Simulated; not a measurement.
# CO2: properties at the relaxed cell, part 3 of 4

The task, for CO2: relax it again with other functionals.

DFT PBE, scalar-relativistic, plane waves, PAW. Steps at another level of theory say so in their titles or inputs.

## 4. Relaxing with LDA

input.yaml: that of step 3 with these lines changed.

```diff
@@ -17,4 +17,3 @@
 hamiltonian:
-  xc: pbe
-  dispersion: d3bj
+  xc: lda
 scf:
```

On the command line:

```
> dft run input.yaml --threads 2 --pin off --max-ram 5120MiB --backend cpu --events-out ev --progress --plain --runs-dir out
```

Output:

```text
Warning: RAYON_NUM_THREADS=2 ignored (pool sized by the plan → 2); use --threads N
[... 4 set-up lines as earlier in the session ...]
Functional definition: SPW92
  exchange = slater_x
  correlation = pw_c
Crystal: 6 atoms, lattice volume = 47.025 Å³
Basis set: ecut = 420 eV, 909 PW (Γ)
Bands: 22, of which v1, the nominal top of the filled ones, is band 16 counted from 1 (15 counted from 0)
[... 2 set-up lines as earlier in the session ...]
k-points: 59 of 512 (time reversal used)
[... 9 set-up lines as earlier in the session ...]
Functional: x = slater, c = lda
SCF iter   1: F=—  HF=-2703.000807 eV  |F-HF|=—  |Δ(HF+E_count)|=         —  Δρ=1.09e-2  dr2=4.68e-2  ethr=1.77e-3  ⟨swp⟩=5.9  Hψ=5853  notcnv=0
preconditioner: auto → none  [insulator: Δε(μ)=7.401 eV  Ē_g=18.694 eV  σ=0.020 eV  W_gap=1.00  n_scr=14 (ndim 8)  ℏωp=30.6 eV  f_vac=0.041  D(μ)=0.00/eV (n_scr^D=0)  ε∞_Penn≈3.7]
SCF iter   2: F=—  HF=-2702.985907 eV  |F-HF|=—  |Δ(HF+E_count)|=   1.49e-2  Δρ=3.72e-3  dr2=3.24e-3  ethr=1.46e-4  ⟨swp⟩=2.8  Hψ=2833  notcnv=0  defer=113
SCF iter   3: F=—  HF=-2702.985000 eV  |F-HF|=—  |Δ(HF+E_count)|=   9.07e-4  Δρ=1.64e-3  dr2=7.08e-4  ethr=1.01e-5  ⟨swp⟩=2.0  Hψ=2222  notcnv=0  defer=113
SCF iter   4: F=—  HF=-2702.984832 eV  |F-HF|=—  |Δ(HF+E_count)|=   1.69e-4  Δρ=5.06e-4  dr2=2.75e-5  ethr=2.21e-6  ⟨swp⟩=2.2  Hψ=1934  notcnv=0  defer=113
SCF iter   5: F=—  HF=-2702.984827 eV  |F-HF|=—  |Δ(HF+E_count)|=   4.30e-6  Δρ=3.95e-5  dr2=1.96e-7  ethr=8.59e-8  ⟨swp⟩=2.0  Hψ=2130  notcnv=0  defer=113
SCF iter   6: F=-2702.984827 eV  HF=-2702.984827 eV  |F-HF|=4.03e-9  |Δ(HF+E_count)|=   4.57e-9  Δρ=7.05e-6  dr2=8.00e-9  ethr=3.13e-10  ⟨swp⟩=9.1  Hψ=5867  notcnv=0
SCF 1 converged in 6 iterations: F = -2702.984827 eV  dr2 = 8.00e-9
relax step   1: F+E_penalty+E_count = -2702.98482721 eV  Δ(F+E_penalty+E_count) = +0.000e0 eV  max|allowed force component| = 5.344e-1 eV/Å  Δτ_max = 0.0000 Å  P = -13.583 GPa  Ω = 47.025 Å³  (6 SCF iters, dr2 threshold 1.00e-7 eV, accepted)
Crystal: 6 atoms, lattice volume = 44.920 Å³
Basis set: ecut = 420 eV, 901 PW (Γ)
[... 2 set-up lines as earlier in the session ...]
iter 1 solved again at ethr=5.91e-5 eV; its pass at ethr=3.10e-3 eV (dr2=1.89e-2 eV) is discarded
SCF iter   1: F=—  HF=-2703.105271 eV  |F-HF|=—  |Δ(HF+E_count)|=         —  Δρ=9.18e-3  dr2=1.90e-2  ethr=5.91e-5  ⟨swp⟩=1.9  Hψ=8415  notcnv=0
preconditioner: auto → none  [insulator: Δε(μ)=7.573 eV  Ē_g=19.183 eV  σ=0.020 eV  W_gap=1.00  n_scr=14 (ndim 8)  ℏωp=31.3 eV  f_vac=0.013  D(μ)=0.00/eV (n_scr^D=0)  ε∞_Penn≈3.7]
SCF iter   2: F=—  HF=-2703.099422 eV  |F-HF|=—  |Δ(HF+E_count)|=   5.85e-3  Δρ=4.17e-3  dr2=2.41e-3  ethr=5.91e-5  ⟨swp⟩=3.0  Hψ=2580  notcnv=0
SCF iter   3: F=—  HF=-2703.099016 eV  |F-HF|=—  |Δ(HF+E_count)|=   4.06e-4  Δρ=1.54e-3  dr2=5.58e-4  ethr=7.53e-6  ⟨swp⟩=2.0  Hψ=2354  notcnv=0
SCF iter   4: F=—  HF=-2703.098881 eV  |F-HF|=—  |Δ(HF+E_count)|=   1.35e-4  Δρ=4.36e-4  dr2=1.78e-5  ethr=1.74e-6  ⟨swp⟩=2.4  Hψ=2210  notcnv=0
SCF iter   5: F=-2703.098881 eV  HF=-2703.098881 eV  |F-HF|=3.49e-8  |Δ(HF+E_count)|=   2.84e-7  Δρ=4.60e-5  dr2=1.97e-7  ethr=1.87e-9  ⟨swp⟩=3.2  Hψ=5559  notcnv=0
SCF 2 converged in 5 iterations: F = -2703.098881 eV  dr2 = 1.97e-7
relax step   2: F+E_penalty+E_count = -2703.09888092 eV  Δ(F+E_penalty+E_count) = -1.141e-1 eV  max|allowed force component| = 2.722e-1 eV/Å  Δτ_max = 0.0181 Å  P = -4.579 GPa  Ω = 44.920 Å³  energy of the carried Pulay correction = +2.104e-2 eV  (5 SCF iters, dr2 threshold 6.00e-7 eV, accepted)
Crystal: 6 atoms, lattice volume = 44.208 Å³
iter 1 solved again at ethr=1.35e-5 eV; its pass at ethr=3.10e-3 eV (dr2=4.33e-3 eV) is discarded
SCF iter   1: F=—  HF=-2703.117478 eV  |F-HF|=—  |Δ(HF+E_count)|=         —  Δρ=3.69e-3  dr2=4.24e-3  ethr=1.35e-5  ⟨swp⟩=1.8  Hψ=7759  notcnv=0
preconditioner: auto → none  [insulator: Δε(μ)=7.607 eV  Ē_g=19.409 eV  σ=0.020 eV  W_gap=1.00  n_scr=14 (ndim 8)  ℏωp=31.6 eV  f_vac=0.012  D(μ)=0.00/eV (n_scr^D=0)  ε∞_Penn≈3.6]
SCF iter   2: F=—  HF=-2703.115959 eV  |F-HF|=—  |Δ(HF+E_count)|=   1.52e-3  Δρ=1.33e-3  dr2=3.98e-4  ethr=1.32e-5  ⟨swp⟩=2.0  Hψ=2361  notcnv=0
SCF iter   3: F=—  HF=-2703.115876 eV  |F-HF|=—  |Δ(HF+E_count)|=   8.28e-5  Δρ=5.05e-4  dr2=5.81e-5  ethr=1.24e-6  ⟨swp⟩=2.9  Hψ=2513  notcnv=0
SCF iter   4: F=—  HF=-2703.115866 eV  |F-HF|=—  |Δ(HF+E_count)|=   9.82e-6  Δρ=1.68e-4  dr2=3.38e-6  ethr=1.82e-7  ⟨swp⟩=2.8  Hψ=2465  notcnv=0
SCF iter   5: F=-2703.115866 eV  HF=-2703.115866 eV  |F-HF|=8.26e-9  |Δ(HF+E_count)|=   2.40e-7  Δρ=8.31e-6  dr2=7.84e-9  ethr=1.87e-9  ⟨swp⟩=5.8  Hψ=5689  notcnv=0
SCF 3 converged in 5 iterations: F = -2703.115866 eV  dr2 = 7.84e-9
relax step   3: F+E_penalty+E_count = -2703.11586633 eV  Δ(F+E_penalty+E_count) = -1.699e-2 eV  max|allowed force component| = 5.723e-2 eV/Å  Δτ_max = 0.0013 Å  P = -0.043 GPa  Ω = 44.208 Å³  energy of the carried Pulay correction = +2.838e-2 eV  (5 SCF iters, dr2 threshold 6.00e-7 eV, accepted)
Crystal: 6 atoms, lattice volume = 44.286 Å³
iter 1 solved again at ethr=3.35e-7 eV; its pass at ethr=3.10e-3 eV (dr2=1.07e-4 eV) is discarded
SCF iter   1: F=—  HF=-2703.115457 eV  |F-HF|=—  |Δ(HF+E_count)|=         —  Δρ=9.73e-4  dr2=1.13e-4  ethr=3.35e-7  ⟨swp⟩=2.4  Hψ=7595  notcnv=0
preconditioner: auto → none  [insulator: Δε(μ)=7.595 eV  Ē_g=19.411 eV  σ=0.020 eV  W_gap=1.00  n_scr=14 (ndim 8)  ℏωp=31.6 eV  f_vac=0.015  D(μ)=0.00/eV (n_scr^D=0)  ε∞_Penn≈3.6]
SCF iter   2: F=—  HF=-2703.115426 eV  |F-HF|=—  |Δ(HF+E_count)|=   3.12e-5  Δρ=4.01e-4  dr2=1.71e-5  ethr=3.35e-7  ⟨swp⟩=2.0  Hψ=1986  notcnv=0
SCF iter   3: F=—  HF=-2703.115424 eV  |F-HF|=—  |Δ(HF+E_count)|=   2.37e-6  Δρ=1.81e-4  dr2=2.95e-6  ethr=5.34e-8  ⟨swp⟩=2.8  Hψ=2164  notcnv=0
SCF iter   4: F=-2703.115423 eV  HF=-2703.115423 eV  |F-HF|=2.14e-8  |Δ(HF+E_count)|=   4.27e-7  Δρ=3.31e-5  dr2=9.61e-8  ethr=6.40e-10  ⟨swp⟩=3.1  Hψ=5627  notcnv=0
SCF 4 converged in 4 iterations: F = -2703.115423 eV  dr2 = 9.61e-8
relax step   4: F+E_penalty+E_count = -2703.11542310 eV  Δ(F+E_penalty+E_count) = +4.432e-4 eV  max|allowed force component| = 2.275e-2 eV/Å  Δτ_max = 0.0026 Å  P = -0.022 GPa  Ω = 44.286 Å³  energy of the carried Pulay correction = +2.757e-2 eV  (4 SCF iters, dr2 threshold 2.05e-7 eV, accepted)
Crystal: 6 atoms, lattice volume = 44.331 Å³
iter 1 solved again at ethr=1.25e-7 eV; its pass at ethr=3.10e-3 eV (dr2=4.01e-5 eV) is discarded
SCF iter   1: F=—  HF=-2703.115036 eV  |F-HF|=—  |Δ(HF+E_count)|=         —  Δρ=6.02e-4  dr2=4.22e-5  ethr=1.25e-7  ⟨swp⟩=2.8  Hψ=7649  notcnv=0
preconditioner: auto → none  [insulator: Δε(μ)=7.600 eV  Ē_g=19.415 eV  σ=0.020 eV  W_gap=1.00  n_scr=14 (ndim 8)  ℏωp=31.5 eV  f_vac=0.015  D(μ)=0.00/eV (n_scr^D=0)  ε∞_Penn≈3.6]
SCF iter   2: F=—  HF=-2703.115025 eV  |F-HF|=—  |Δ(HF+E_count)|=   1.05e-5  Δρ=2.50e-4  dr2=6.53e-6  ethr=1.25e-7  ⟨swp⟩=2.0  Hψ=1986  notcnv=0
SCF iter   3: F=—  HF=-2703.115025 eV  |F-HF|=—  |Δ(HF+E_count)|=   7.42e-7  Δρ=1.15e-4  dr2=1.11e-6  ethr=2.04e-8  ⟨swp⟩=2.8  Hψ=2110  notcnv=0
SCF iter   4: F=—  HF=-2703.115025 eV  |F-HF|=—  |Δ(HF+E_count)|=   1.37e-7  Δρ=1.94e-5  dr2=3.39e-8  ethr=3.48e-9  ⟨swp⟩=2.9  Hψ=2318  notcnv=0
SCF iter   5: F=-2703.115025 eV  HF=-2703.115025 eV  |F-HF|=1.96e-11  |Δ(HF+E_count)|=   1.65e-9  Δρ=1.38e-6  dr2=1.46e-10  ethr=1.01e-10  ⟨swp⟩=4.0  Hψ=4049  notcnv=0
SCF 5 converged in 5 iterations: F = -2703.115025 eV  dr2 = 1.46e-10
relax step   5: F+E_penalty+E_count = -2703.11502458 eV  Δ(F+E_penalty+E_count) = +3.985e-4 eV  max|allowed force component| = 2.947e-4 eV/Å  Δτ_max = 0.0015 Å  P = +0.001 GPa  Ω = 44.331 Å³  energy of the carried Pulay correction = +2.711e-2 eV  (5 SCF iters, dr2 threshold 3.23e-8 eV, accepted)
[... 1 set-up line as earlier in the session ...]
iter 1 solved again at ethr=1.13e-7 eV; its pass at ethr=3.10e-3 eV (dr2=3.62e-5 eV) is discarded
SCF iter   1: F=—  HF=-2703.094409 eV  |F-HF|=—  |Δ(HF+E_count)|=         —  Δρ=6.58e-4  dr2=2.60e-5  ethr=1.13e-7  ⟨swp⟩=3.0  Hψ=9357  notcnv=0
preconditioner: auto → none  [insulator: Δε(μ)=7.597 eV  Ē_g=19.416 eV  σ=0.020 eV  W_gap=1.00  n_scr=14 (ndim 8)  ℏωp=31.5 eV  f_vac=0.015  D(μ)=0.00/eV (n_scr^D=0)  ε∞_Penn≈3.6]
SCF iter   2: F=—  HF=-2703.094409 eV  |F-HF|=—  |Δ(HF+E_count)|=   1.35e-7  Δρ=3.02e-4  dr2=5.94e-6  ethr=8.14e-8  ⟨swp⟩=3.0  Hψ=2227  notcnv=0
SCF iter   3: F=—  HF=-2703.094411 eV  |F-HF|=—  |Δ(HF+E_count)|=   1.16e-6  Δρ=9.82e-5  dr2=1.76e-6  ethr=1.86e-8  ⟨swp⟩=2.8  Hψ=2342  notcnv=0
SCF iter   4: F=—  HF=-2703.094411 eV  |F-HF|=—  |Δ(HF+E_count)|=   1.86e-7  Δρ=1.48e-5  dr2=2.47e-8  ethr=5.50e-9  ⟨swp⟩=2.0  Hψ=2011  notcnv=0
SCF iter   5: F=—  HF=-2703.094411 eV  |F-HF|=—  |Δ(HF+E_count)|=   5.78e-9  Δρ=2.83e-6  dr2=7.96e-10  ethr=7.73e-11  ⟨swp⟩=2.5  Hψ=2333  notcnv=0
SCF iter   6: F=-2703.094411 eV  HF=-2703.094411 eV  |F-HF|=8.19e-12  |Δ(HF+E_count)|=  2.66e-10  Δρ=2.23e-7  dr2=1.13e-11  ethr=1.00e-12  ⟨swp⟩=5.0  Hψ=4724  notcnv=0
SCF 6 converged in 6 iterations: F = -2703.094411 eV  dr2 = 1.13e-11
relax step   6: F+E_penalty+E_count = -2703.09441071 eV  Δ(F+E_penalty+E_count) = +2.061e-2 eV  max|allowed force component| = 1.244e-3 eV/Å  Δτ_max = 0.0000 Å  P = -0.734 GPa  Ω = 44.331 Å³  stress off target by 7.94e-1 GPa  SCF on the basis re-selected at this cell (its energy is not comparable with the rows above)  (6 SCF iters)
basis re-selected at this cell: Δ(F+E_penalty+E_count) = +2.061e-2 eV, ΔP = -0.735 GPa vs the last step (what re-selecting the basis moved, of the pressure what is left beyond the Pulay correction that the steps carried, after the strain that the cell walked since its last selection, with what the two solves' SCF thresholds leave and, on support functions, any second-order correction that the steps lacked; it is no measure of the basis error at this ecutwfc). The dense FFT grid was sized anew with the basis: this SCF ran on 27×27×27 points, the steps before it on 30×30×30, so part of this shift can come from that change (see relax.cell in the input reference). This SCF's stress stands 7.94e-1 GPa from its target on what of the cell is left free (relax.cell.stress_tol is 5.00e-2 GPa) and its largest allowed force component is 1.24e-3 eV/Å (relax.f_tol is 5.00e-3 eV/Å): not within both, so this SCF does not close the relaxation
Crystal: 6 atoms, lattice volume = 44.125 Å³
iter 1 solved again at ethr=7.51e-7 eV; its pass at ethr=3.10e-3 eV (dr2=2.40e-4 eV) is discarded
SCF iter   1: F=—  HF=-2703.097019 eV  |F-HF|=—  |Δ(HF+E_count)|=         —  Δρ=1.30e-3  dr2=2.24e-4  ethr=7.51e-7  ⟨swp⟩=2.0  Hψ=7991  notcnv=0
preconditioner: auto → none  [insulator: Δε(μ)=7.602 eV  Ē_g=19.447 eV  σ=0.020 eV  W_gap=1.00  n_scr=14 (ndim 8)  ℏωp=31.6 eV  f_vac=0.013  D(μ)=0.00/eV (n_scr^D=0)  ε∞_Penn≈3.6]
SCF iter   2: F=—  HF=-2703.096963 eV  |F-HF|=—  |Δ(HF+E_count)|=   5.57e-5  Δρ=6.09e-4  dr2=3.81e-5  ethr=7.01e-7  ⟨swp⟩=1.9  Hψ=1705  notcnv=0
SCF iter   3: F=—  HF=-2703.096956 eV  |F-HF|=—  |Δ(HF+E_count)|=   6.91e-6  Δρ=7.02e-5  dr2=7.03e-7  ethr=1.19e-7  ⟨swp⟩=2.0  Hψ=2108  notcnv=0
SCF iter   4: F=-2703.096956 eV  HF=-2703.096956 eV  |F-HF|=2.66e-7  |Δ(HF+E_count)|=   2.72e-9  Δρ=3.46e-5  dr2=3.16e-7  ethr=1.87e-9  ⟨swp⟩=5.4  Hψ=5549  notcnv=0
SCF 7 converged in 4 iterations: F = -2703.096956 eV  dr2 = 3.16e-7
relax step   7: F+E_penalty+E_count = -2703.09695570 eV  Δ(F+E_penalty+E_count) = -2.545e-3 eV  max|allowed force component| = 5.858e-4 eV/Å  Δτ_max = 0.0034 Å  P = -0.014 GPa  Ω = 44.125 Å³  energy of the carried Pulay correction = +2.030e-3 eV  (4 SCF iters, dr2 threshold 6.00e-7 eV, accepted)
iter 1 solved again at ethr=2.60e-8 eV; its pass at ethr=3.10e-3 eV (dr2=8.32e-6 eV) is discarded
SCF iter   1: F=—  HF=-2703.095238 eV  |F-HF|=—  |Δ(HF+E_count)|=         —  Δρ=7.18e-5  dr2=6.19e-7  ethr=2.60e-8  ⟨swp⟩=3.2  Hψ=9931  notcnv=0
preconditioner: auto → none  [insulator: Δε(μ)=7.600 eV  Ē_g=19.447 eV  σ=0.020 eV  W_gap=1.00  n_scr=14 (ndim 8)  ℏωp=31.6 eV  f_vac=0.013  D(μ)=0.00/eV (n_scr^D=0)  ε∞_Penn≈3.6]
SCF iter   2: F=—  HF=-2703.095239 eV  |F-HF|=—  |Δ(HF+E_count)|=   7.05e-7  Δρ=2.92e-5  dr2=1.21e-7  ethr=1.93e-9  ⟨swp⟩=2.0  Hψ=2156  notcnv=0
SCF iter   3: F=—  HF=-2703.095239 eV  |F-HF|=—  |Δ(HF+E_count)|=   1.62e-8  Δρ=1.57e-5  dr2=1.34e-8  ethr=3.79e-10  ⟨swp⟩=2.9  Hψ=2378  notcnv=0
SCF iter   4: F=—  HF=-2703.095239 eV  |F-HF|=—  |Δ(HF+E_count)|=   3.96e-9  Δρ=3.26e-6  dr2=5.97e-10  ethr=4.18e-11  ⟨swp⟩=1.7  Hψ=1804  notcnv=0
SCF iter   5: F=-2703.095239 eV  HF=-2703.095239 eV  |F-HF|=6.37e-12  |Δ(HF+E_count)|=  2.10e-10  Δρ=3.69e-7  dr2=7.02e-12  ethr=1.00e-12  ⟨swp⟩=4.9  Hψ=4618  notcnv=0
SCF 8 converged in 5 iterations: F = -2703.095239 eV  dr2 = 7.02e-12
relax step   8: F+E_penalty+E_count = -2703.09523865 eV  Δ(F+E_penalty+E_count) = +1.717e-3 eV  max|allowed force component| = 1.541e-4 eV/Å  Δτ_max = 0.0000 Å  P = -0.054 GPa  Ω = 44.125 Å³  stress off target by 6.40e-2 GPa  SCF on the basis re-selected at this cell (its energy is not comparable with the rows above)  (5 SCF iters)
basis re-selected at this cell: Δ(F+E_penalty+E_count) = +1.717e-3 eV, ΔP = -0.039 GPa vs the last step (what re-selecting the basis moved, of the pressure what is left beyond the Pulay correction that the steps carried, after the strain that the cell walked since its last selection, with what the two solves' SCF thresholds leave and, on support functions, any second-order correction that the steps lacked; it is no measure of the basis error at this ecutwfc). This SCF's stress stands 6.40e-2 GPa from its target on what of the cell is left free (relax.cell.stress_tol is 5.00e-2 GPa) and its largest allowed force component is 1.54e-4 eV/Å (relax.f_tol is 5.00e-3 eV/Å): not within both, so this SCF does not close the relaxation
Crystal: 6 atoms, lattice volume = 44.108 Å³
iter 1 solved again at ethr=5.60e-9 eV; its pass at ethr=3.10e-3 eV (dr2=1.79e-6 eV) is discarded
SCF iter   1: F=—  HF=-2703.095406 eV  |F-HF|=—  |Δ(HF+E_count)|=         —  Δρ=1.19e-4  dr2=1.76e-6  ethr=5.60e-9  ⟨swp⟩=3.0  Hψ=7990  notcnv=0
preconditioner: auto → none  [insulator: Δε(μ)=7.601 eV  Ē_g=19.449 eV  σ=0.020 eV  W_gap=1.00  n_scr=14 (ndim 8)  ℏωp=31.6 eV  f_vac=0.013  D(μ)=0.00/eV (n_scr^D=0)  ε∞_Penn≈3.6]
SCF iter   2: F=—  HF=-2703.095406 eV  |F-HF|=—  |Δ(HF+E_count)|=   4.20e-7  Δρ=5.55e-5  dr2=3.09e-7  ethr=5.49e-9  ⟨swp⟩=1.5  Hψ=1520  notcnv=0
SCF iter   3: F=-2703.095406 eV  HF=-2703.095406 eV  |F-HF|=1.86e-10  |Δ(HF+E_count)|=   5.47e-8  Δρ=5.08e-6  dr2=1.92e-9  ethr=3.20e-11  ⟨swp⟩=3.4  Hψ=5586  notcnv=0
SCF 9 converged in 3 iterations: F = -2703.095406 eV  dr2 = 1.92e-9
relax step   9: F+E_penalty+E_count = -2703.09540589 eV  Δ(F+E_penalty+E_count) = -1.672e-4 eV  max|allowed force component| = 1.473e-5 eV/Å  Δτ_max = 0.0003 Å  P = -0.001 GPa  Ω = 44.108 Å³  energy of the carried Pulay correction = +1.633e-4 eV  (3 SCF iters, dr2 threshold 1.02e-8 eV, accepted)
iter 1 solved again at ethr=2.47e-8 eV; its pass at ethr=3.10e-3 eV (dr2=7.90e-6 eV) is discarded
SCF iter   1: F=—  HF=-2703.095191 eV  |F-HF|=—  |Δ(HF+E_count)|=         —  Δρ=9.41e-6  dr2=5.64e-9  ethr=2.47e-8  ⟨swp⟩=3.2  Hψ=9932  notcnv=0
preconditioner: auto → none  [insulator: Δε(μ)=7.600 eV  Ē_g=19.449 eV  σ=0.020 eV  W_gap=1.00  n_scr=14 (ndim 8)  ℏωp=31.6 eV  f_vac=0.013  D(μ)=0.00/eV (n_scr^D=0)  ε∞_Penn≈3.6]
SCF iter   2: F=—  HF=-2703.095191 eV  |F-HF|=—  |Δ(HF+E_count)|=   4.27e-7  Δρ=4.38e-6  dr2=1.30e-9  ethr=1.76e-11  ⟨swp⟩=2.9  Hψ=2375  notcnv=0
SCF iter   3: F=—  HF=-2703.095191 eV  |F-HF|=—  |Δ(HF+E_count)|=  2.12e-10  Δρ=1.12e-6  dr2=2.90e-10  ethr=4.05e-12  ⟨swp⟩=2.7  Hψ=2202  notcnv=0
SCF iter   4: F=-2703.095191 eV  HF=-2703.095191 eV  |F-HF|=4.55e-13  |Δ(HF+E_count)|=  9.00e-11  Δρ=1.63e-7  dr2=2.80e-12  ethr=1.00e-12  ⟨swp⟩=3.1  Hψ=5422  notcnv=0
SCF 10 converged in 4 iterations: F = -2703.095191 eV  dr2 = 2.80e-12
relax step  10: F+E_penalty+E_count = -2703.09519097 eV  Δ(F+E_penalty+E_count) = +2.149e-4 eV  max|allowed force component| = 8.435e-6 eV/Å  Δτ_max = 0.0000 Å  P = -0.003 GPa  Ω = 44.108 Å³  stress off target by 5.53e-3 GPa  SCF on the basis re-selected at this cell (its energy is not comparable with the rows above)  (4 SCF iters)
basis re-selected at this cell: Δ(F+E_penalty+E_count) = +2.149e-4 eV, ΔP = -0.002 GPa vs the last step (what re-selecting the basis moved, of the pressure what is left beyond the Pulay correction that the steps carried, after the strain that the cell walked since its last selection, with what the two solves' SCF thresholds leave and, on support functions, any second-order correction that the steps lacked; it is no measure of the basis error at this ecutwfc). This SCF's stress stands 5.53e-3 GPa from its target on what of the cell is left free (relax.cell.stress_tol is 5.00e-2 GPa) and its largest allowed force component is 8.43e-6 eV/Å (relax.f_tol is 5.00e-3 eV/Å): within both
SCF converged after 4 iterations
Free energy (F): -2703.095191 eV
Harris-Foulkes:  -2703.095191 eV  (|F-HF|=4.55e-13)
Internal energy: -2703.095191 eV  (E = F + TS)
E sigma→0 (E₀):  -2703.095191 eV
Fermi energy:    9.371381 eV
--- Per-component energies (eV) ---
  E_band       = -103.018211
  E_kinetic    = 883.757182
  E_local      = -1710.355462  (includes V_loc(G=0)·N_el)
  E_nonlocal   = 255.159785
  E_hartree    = 560.569906
  E_xc         = -382.506949
  E_vxc        = -487.932220  (∫ρ·V_xc dr)
  E_paw        = -774.248040  (= ΣΔE_a)
  E_vpaw       = -164.797644  (= ΣTr[D̂ρ^β])
  E_aug_tail   = 0.010363  (compensation charges beyond the density's cutoff)
  E_ewald      = -1535.995327
  E_core_change = 0.513351  (= ΣΔE_core)
  E_smearing   = -0.000000  (= −TS)
  E_closure    = 0.000000  (closes the sum)
  Σ components = -2703.095191   (vs F -2703.095191, Δ=0.00e0)
--- Forces (eV/Å), atoms counted from 1 ---
  atom   1  C     -0.00000000    -0.00000000     0.00000000
  atom   2  C     -0.00000000    -0.00000000     0.00000000
  atom   3  O      0.00000843     0.00000000     0.00000000
  atom   4  O      0.00000000    -0.00000843    -0.00000000
  atom   5  O     -0.00000843    -0.00000000     0.00000000
  atom   6  O      0.00000000     0.00000843     0.00000000
  max |Σ_I F_I| component: 1.94e-16 eV/Å
--- Stress (GPa, compression-positive) ---
       -0.005527       0.000000      -0.000000
        0.000000      -0.005527       0.000000
       -0.000000       0.000000       0.001471
  P = ⅓ Tr σ = -0.0032 GPa (-0.032 kbar)
--- Band table (eV; the first three rows and the last of 59) ---
  k-point 0: bands = ["-18.7804", "-13.3419", "-13.3419", "-12.6183", "-9.1636", "-4.5319", "-4.5319", "-3.2019", "0.8310", "1.7571", "2.8679", "4.1971", "4.1971", "4.6507", "4.6507", "5.1167", "13.1715", "15.2096", "15.2096", "15.5327", "18.0169", "18.5346"]
  k-point 1: bands = ["-18.6328", "-13.7418", "-13.3851", "-12.7151", "-8.7807", "-4.7371", "-4.3069", "-3.0003", "0.6499", "2.0354", "3.0009", "4.0600", "4.3373", "4.3717", "4.5431", "4.9324", "13.3958", "15.2124", "15.3486", "15.8972", "18.0230", "18.3045"]
  k-point 2: bands = ["-18.2014", "-14.6258", "-13.4748", "-12.9748", "-7.9318", "-5.1674", "-3.7292", "-2.6045", "0.2917", "2.5438", "3.0105", "3.2905", "4.2870", "4.3212", "4.6922", "4.8530", "13.8100", "15.2006", "15.9039", "16.1881", "17.8072", "18.5030"]
  k-point 58: bands = ["-16.6395", "-16.6395", "-13.6643", "-13.6643", "-5.1258", "-5.1258", "-3.1510", "-3.1510", "1.9047", "1.9047", "2.4325", "2.4325", "2.6044", "2.6044", "5.5170", "5.5170", "14.5953", "14.5953", "16.6983", "16.6983", "17.3663", "17.3663"]
--- Relaxed structure (7 steps of the walk, 7 accepted, 3 SCFs on fresh bases) ---
  F+E_penalty+E_count = -2703.09519097 eV   max|allowed force component| = 8.435e-6 eV/Å   (the final SCF, on the basis selected at the relaxed cell)
  cell:  # Å, volume = 44.1085 Å³
    - [-1.9342998719772178, 1.9342998719772178, 2.9472322212740263]
    - [1.9342998719772178, -1.9342998719772178, 2.9472322212740263]
    - [1.9342998719772178, 1.9342998719772178, -2.9472322212740263]
  atoms:
    - { symbol: C, position: [-1.4583741663761713e-19, 1.3672257809776558e-19, -9.11483853985155e-21] }
    - { symbol: C, position: [0.75, 0.25000000000000006, 0.5] }
    - { symbol: O, position: [0.375, 0.29408692421888283, 0.41908692421888283] }
    - { symbol: O, position: [0.7059130757811172, 0.125, 0.08091307578111712] }
    - { symbol: O, position: [0.8750000000000002, 0.9559130757811174, 0.5809130757811172] }
    - { symbol: O, position: [0.04408692421888272, 0.625, 0.9190869242188828] }
```

Run time: 34 s. Hardware: 2 threads of Arm Neoverse V1, shared host; peak memory 0.36 GiB.

The steps of the relaxation:

```csv
step,E - E(step 1) (eV/cell),largest force component (eV/Å),pressure (GPa),volume (Å³)
1,0.0000,0.5344,-13.58,47.03
2,-0.1141,0.2722,-4.58,44.92
3,-0.1310,0.0572,-0.04,44.21
4,-0.1306,0.0227,-0.02,44.29
5,-0.1302,0.0003,0.00,44.33
6,-0.1096,0.0012,-0.73,44.33
7,-0.1121,0.0006,-0.01,44.13
8,-0.1104,0.0002,-0.05,44.13
9,-0.1106,0.0000,0.00,44.11
10,-0.1104,0.0000,0.00,44.11
```

Step 1 is the start. Steps 6, 8, 10 each repeat the geometry before them on a plane-wave basis chosen anew, so the energy can jump there without any move.

Lengths and angles in the start's conventional setting:

|  | before | after | change |
| --- | --- | --- | --- |
| a (Å) | 3.965 | 3.869 | -2.4 % |
| b (Å) | 3.965 | 3.869 | -2.4 % |
| c (Å) | 5.982 | 5.894 | -1.5 % |
| volume (Å³/atom) | 7.84 | 7.35 | -6.2 % |
| shortest distance (Å) | 1.402 | 1.381 | -1.5 % |
| space group (0.01 Å) | I-42d | I-42d | same |

The run keeps the 8 symmetry operations of the start, so it could not have lowered the symmetry.

(Continued in part 4 of 4.)
